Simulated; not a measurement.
**MgS: response to strain**

Aim: deform MgS (equal xy, yz and zx engineering shear strains of +3 %) and compute stress, forces and field gradients with LAPW, PAW and all-electron datasets made for the crystal.

Computed with an electronic-structure code (DFT PBE, scalar-relativistic, unless a step's input says otherwise).

## 1. Starting point

Symmetry: Fm-3m, No. 225, cubic system. Conventional cell: a = 5.203 Å, b = 5.203 Å, c = 5.203 Å, α = 90.00°, β = 90.00°, γ = 90.00°. Mg (site symmetry m-3m) is surrounded by 6 S at 2.60 Å. S (site symmetry m-3m) has 6 Mg at 2.60 Å as nearest neighbours.

Structure file:

```cif
data_structure
_symmetry_space_group_name_H-M 'P 1'
_symmetry_Int_Tables_number 1
_cell_length_a 3.6793
_cell_length_b 3.6793
_cell_length_c 3.6793
_cell_angle_alpha 60.000
_cell_angle_beta 60.000
_cell_angle_gamma 60.000
_cell_volume 35.22
loop_
_atom_site_label
_atom_site_type_symbol
_atom_site_fract_x
_atom_site_fract_y
_atom_site_fract_z
_atom_site_occupancy
Mg1 Mg 0.00000 0.00000 0.00000 1
S1 S 0.50000 0.50000 0.50000 1
```

Atoms are numbered in the order of the input: Mg1, S2.

## 2. The deformed structure

Space group Fm-3m before, R-3m after.

## 3. LAPW, all electrons

Contents of input.yaml:

```yaml
crystal:
  lattice:
    - [0.0780495, 2.64067475, 2.64067475]
    - [2.64067475, 0.0780495, 2.64067475]
    - [2.64067475, 2.64067475, 0.0780495]
  atoms:
    - { symbol: Mg, position: [0.0, 0.0, 0.0] }
    - { symbol: S, position: [0.5, 0.5, 0.5] }
kpoints:
  mp_grid: { grid: [8, 8, 8] }
  band_path:
    path:
      - [0.0, 0.0, 0.0]
      - [0.5, 0.5, 0.5]
      - [0.2428775097, 0.5, 0.7571224903]
      - [-0.2428775097, 0.2428775097, 0.5]
      - [0.0, 0.0, 0.5]
      - [0.0, 0.0, 0.0]
      - [-0.3714387548, 0.0, 0.3714387548]
      - [0.0, 0.3714387548, 0.6285612452]
      - [0.0, 0.5, 0.5]
    npoints: 5
scf:
  occupations: { method: fermi_dirac, width: 0.01 }
hamiltonian:
  xc: pbe
  pseudopotentials: { kind: all_electron, lapw: { basis_error: 0.00025 } }
output:
  forces: true
  stress: true
  eigenvalues: true
```

On the command line:

```console
> dft run input.yaml --threads 1 --pin off --max-ram 3072MiB --backend cpu --events-out ev --progress --plain --runs-dir out
```

Log, cut to the lines that bear on the results:

```text
LAPW: plane waves up to 7.539 Å⁻¹, error target 2.5e-4 eV per atom; small_component_spin mean_spin; Mg in spheres of 1.326 Å, 10 of its electrons in bands, Dirac shells []; S in spheres of 1.276 Å, 14 of its electrons in bands, Dirac shells []
[...]
Pseudopotentials: kind: all_electron
Pseudopotential: Mg, LAPW, valence charge 10, Koelling and Harmon's equation, gaussian nucleus
Pseudopotential: S, LAPW, valence charge 14, Koelling and Harmon's equation, gaussian nucleus
Functional definition: PBE
[...]
Crystal: 2 atoms, lattice volume = 35.195 Å³
Basis set: ecut = 216.55793376164505 eV, 259 PW (Γ), exchange–correlation at level 2
Bands: 16, of which v1, the nominal top of the filled ones, is band 12 counted from 1 (11 counted from 0)
Symmetry: 12 space group operations
Space group: R-3m (ITA 166), of the structure as read, at distance tolerance 3.3e-5 Å
k-points: 65 of 512
[...]
SCF iter   1: F=—  HF=-16317.326005 eV  |F-HF|=—  |Δ(HF+E_count)|=         —  Δρ=4.03e-2  dr2=9.94e-1  ethr=4.14e-3  ⟨swp⟩=2.0  Hψ=7275  notcnv=0
[...]
the basis was enlarged: its passes take 616.8 KiB over the memory plan, 1 of 1 planned eigensolver slots
[...]
SCF iter   7: F=-16316.925505 eV  HF=-16316.925505 eV  |F-HF|=6.62e-10  |Δ(HF+E_count)|=   3.19e-8  Δρ=1.15e-6  dr2=3.02e-10  ethr=8.80e-11  ⟨swp⟩=3.0  Hψ=2998  notcnv=0
[...]
NSCF: frozen V_eff on 41 k-points
SCF converged after 7 iterations
Free energy (F): -16316.925505 eV
[...]
E sigma→0 (E₀):  -16316.925505 eV
Fermi energy:    8.163085 eV
[...]
--- Forces (eV/Å), atoms counted from 1 ---
  atom   1  Mg    -0.00000000    -0.00000000     0.00000000
  atom   2  S      0.00000000     0.00000000     0.00000000
[...]
--- Stress (GPa, compression-positive) ---
        1.206930      -1.718685      -1.718685
       -1.718685       1.206930      -1.718685
       -1.718685      -1.718685       1.206930
  P = ⅓ Tr σ = 1.2069 GPa (12.069 kbar)
--- Band table (eV; the first three rows and the last of 65) ---
  k-point 0: bands = ["-197.0572", "-141.8312", "-141.8165", "-141.8165", "-68.0122", "-34.7684", "-34.7684", "-34.7589", "-5.9531", "6.4338", "6.8603", "6.8603", "10.3837", "14.2105", "14.8876", "14.8876"]
[...]
```

It took 11 s on 1 thread of Arm Neoverse V1, shared host; peak memory 0.3 GiB.

This run gives: pressure 1.21 GPa; gap 2.61 eV, indirect from Γ to F.

## 4. Frozen-core PAW

Contents of input.yaml:

```yaml
crystal:
  lattice:
    - [0.0780495, 2.64067475, 2.64067475]
    - [2.64067475, 0.0780495, 2.64067475]
    - [2.64067475, 2.64067475, 0.0780495]
  atoms:
    - { symbol: Mg, position: [0.0, 0.0, 0.0] }
    - { symbol: S, position: [0.5, 0.5, 0.5] }
kpoints:
  mp_grid: { grid: [8, 8, 8] }
scf:
  occupations: { method: fermi_dirac, width: 0.01 }
hamiltonian:
  xc: pbe
  pseudopotentials: { kind: paw }
output:
  forces: true
  stress: true
  eigenvalues: true
  efg: { contact_densities: true }
```

On the command line:

```console
> dft run input.yaml --threads 1 --pin off --max-ram 3072MiB --backend cpu --events-out ev --progress --plain --runs-dir out
```

Log, cut to the lines that bear on the results:

```text
[...]
Pseudopotentials: kind: paw
Pseudopotential: Mg, paw, valence charge 10, recommended cutoff 420 eV (normal)
Pseudopotential: S, paw, valence charge 6, recommended cutoff 420 eV (normal)
[... 1 set-up line as earlier in the session ...]
[...]
Crystal: 2 atoms, lattice volume = 35.195 Å³
Basis set: ecut = 420 eV, 683 PW (Γ), exchange–correlation on 50×50×50 points (8 copies of the dense FFT grid, shifted against one another)
Bands: 12, of which v1, the nominal top of the filled ones, is band 8 counted from 1 (7 counted from 0)
[... 2 set-up lines as earlier in the session ...]
k-points: 65 of 512
[...]
SCF iter   1: F=—  HF=-2828.730188 eV  |F-HF|=—  |Δ(HF+E_count)|=         —  Δρ=4.17e-4  dr2=3.53e-5  ethr=1.77e-3  ⟨swp⟩=7.2  Hψ=5054  notcnv=0
[...]
Fermi energy:    7.850251 eV
[...]
--- Forces (eV/Å), atoms counted from 1 ---
  atom   1  Mg    -0.00000000    -0.00000000     0.00000000
  atom   2  S      0.00000000    -0.00000000    -0.00000000
[...]
--- Stress (GPa, compression-positive) ---
        1.218577      -1.718758      -1.718758
       -1.718758       1.218577      -1.718758
       -1.718758      -1.718758       1.218577
  P = ⅓ Tr σ = 1.2186 GPa (12.186 kbar)
--- PAW observables at the nuclei: V_zz in 10²¹ V/m², potentials from the cell's mean, atoms counted from 1 ---
  atom   1  Mg V_zz =    -0.163322   η = 0.0000   by run symmetry: allowed
            electrostatic potential = -1100.981154 V   contact ρ = 7796.639772 e/Å³
  atom   2  S  V_zz =    +1.743171   η = 0.0000   by run symmetry: allowed
            electrostatic potential = -1633.465741 V   contact ρ = 19763.909043 e/Å³
--- Band table (eV; the first three rows and the last of 65) ---
  k-point 0: bands = ["-68.3266", "-35.0815", "-35.0815", "-35.0716", "-6.2687", "6.1191", "6.5459", "6.5459", "10.0732", "13.8928", "14.5694", "14.5694"]
[...]
```

It took 2.6 s on 1 thread of Arm Neoverse V1, shared host; peak memory 0.31 GiB.

Read from it: pressure 1.22 GPa; gap on the k mesh 2.61 eV; Vzz Mg1 -0.16 (η = 0.00), S2 1.74 (η = 0.00) (10²¹ V/m²).

## 5. All-electron PAW on datasets made for the crystal

input.yaml, as its differences from that of step 4:

```diff
@@ -14,3 +14,3 @@
   xc: pbe
-  pseudopotentials: { kind: paw }
+  pseudopotentials: { kind: all_electron, datasets: crystal }
 output:
```

On the command line:

```console
> dft run input.yaml --threads 1 --pin off --max-ram 3072MiB --backend cpu --events-out ev --progress --plain --runs-dir out
```

Log, cut to the lines that bear on the results:

```text
[...]
[... 1 set-up line as earlier in the session ...]
Pseudopotential: Mg, paw, valence charge 10, recommended cutoff 200 eV (normal), Koelling and Harmon's equation, gaussian nucleus
Pseudopotential: S, paw, valence charge 6, recommended cutoff 200 eV (normal), Koelling and Harmon's equation, gaussian nucleus
[... 1 set-up line as earlier in the session ...]
[...]
Crystal: 2 atoms, lattice volume = 35.195 Å³
Basis set: ecut = 200 eV, 223 PW (Γ), exchange–correlation on 36×36×36 points (8 copies of the dense FFT grid, shifted against one another)
Bands: 8, of which v1, the nominal top of the filled ones, is band 4 counted from 1 (3 counted from 0)
[... 2 set-up lines as earlier in the session ...]
k-points: 65 of 512
[...]
--- Forces (eV/Å), atoms counted from 1 ---
  atom   1  Mg    -0.00000000    -0.00000000     0.00000000
  atom   2  S     -0.00000000     0.00000000     0.00000000
[...]
--- Stress (GPa, compression-positive) ---
        1.206226      -1.718922      -1.718922
       -1.718922       1.206226      -1.718922
       -1.718922      -1.718922       1.206226
  P = ⅓ Tr σ = 1.2062 GPa (12.062 kbar)
  It holds what live shells' own plane waves past their cutoff add
--- PAW observables at the nuclei: V_zz in 10²¹ V/m², potentials from the cell's mean, atoms counted from 1 ---
  atom   1  Mg V_zz =    -0.164174   η = 0.0000   by run symmetry: allowed
            electrostatic potential = -1100.980647 V   contact ρ = 7801.026711 e/Å³
  atom   2  S  V_zz =    +1.741394   η = 0.0000   by run symmetry: allowed
            electrostatic potential = -1633.264879 V   contact ρ = 19782.008450 e/Å³
--- Band table (eV; the first three rows and the last of 65) ---
  k-point 0: bands = ["-5.9532", "6.4337", "6.8601", "6.8601", "10.3837", "14.2105"]
[...]
```

Run time: 3.7 s. Hardware: 1 thread of Arm Neoverse V1, shared host; peak memory 0.38 GiB.

Result: pressure 1.21 GPa; gap on the k mesh 2.61 eV; Vzz Mg1 -0.16 (η = 0.00), S2 1.74 (η = 0.00) (10²¹ V/m²).

## 6. Stress and forces compared

Stress (GPa, compression positive):

```
          method    xx    yy    zz     yz     xz     xy
            LAPW  1.21  1.21  1.21  -1.72  -1.72  -1.72
             PAW  1.22  1.22  1.22  -1.72  -1.72  -1.72
crystal datasets  1.21  1.21  1.21  -1.72  -1.72  -1.72
```

| method | pressure (GPa) | gap on the k mesh (eV) | Vzz Mg1 (10²¹ V/m²) | Vzz S2 (10²¹ V/m²) | SCF cycles, all passes |
| --- | --- | --- | --- | --- | --- |
| LAPW | 1.21 | 2.61 | – | – | 7 |
| PAW | 1.22 | 2.61 | -0.16 | 1.74 | 7 |
| crystal datasets | 1.21 | 2.61 | -0.16 | 1.74 | 7 |

## 7. Summary of results

```
                                 quantity                                           value
                                 pressure  LAPW 1.21, PAW 1.22, crystal datasets 1.21 GPa
largest shear or deviatoric stress (LAPW)                                        1.72 GPa
```

The largest part of the stress beyond the pressure is 1.72 GPa in size; the atoms are carried along and not relaxed. No run of the undeformed cell stands beside it, so the pressure holds what the given cell had before the change. PAW: stress within 0.01 GPa of LAPW. Crystal datasets: stress within 0.01 GPa of LAPW.
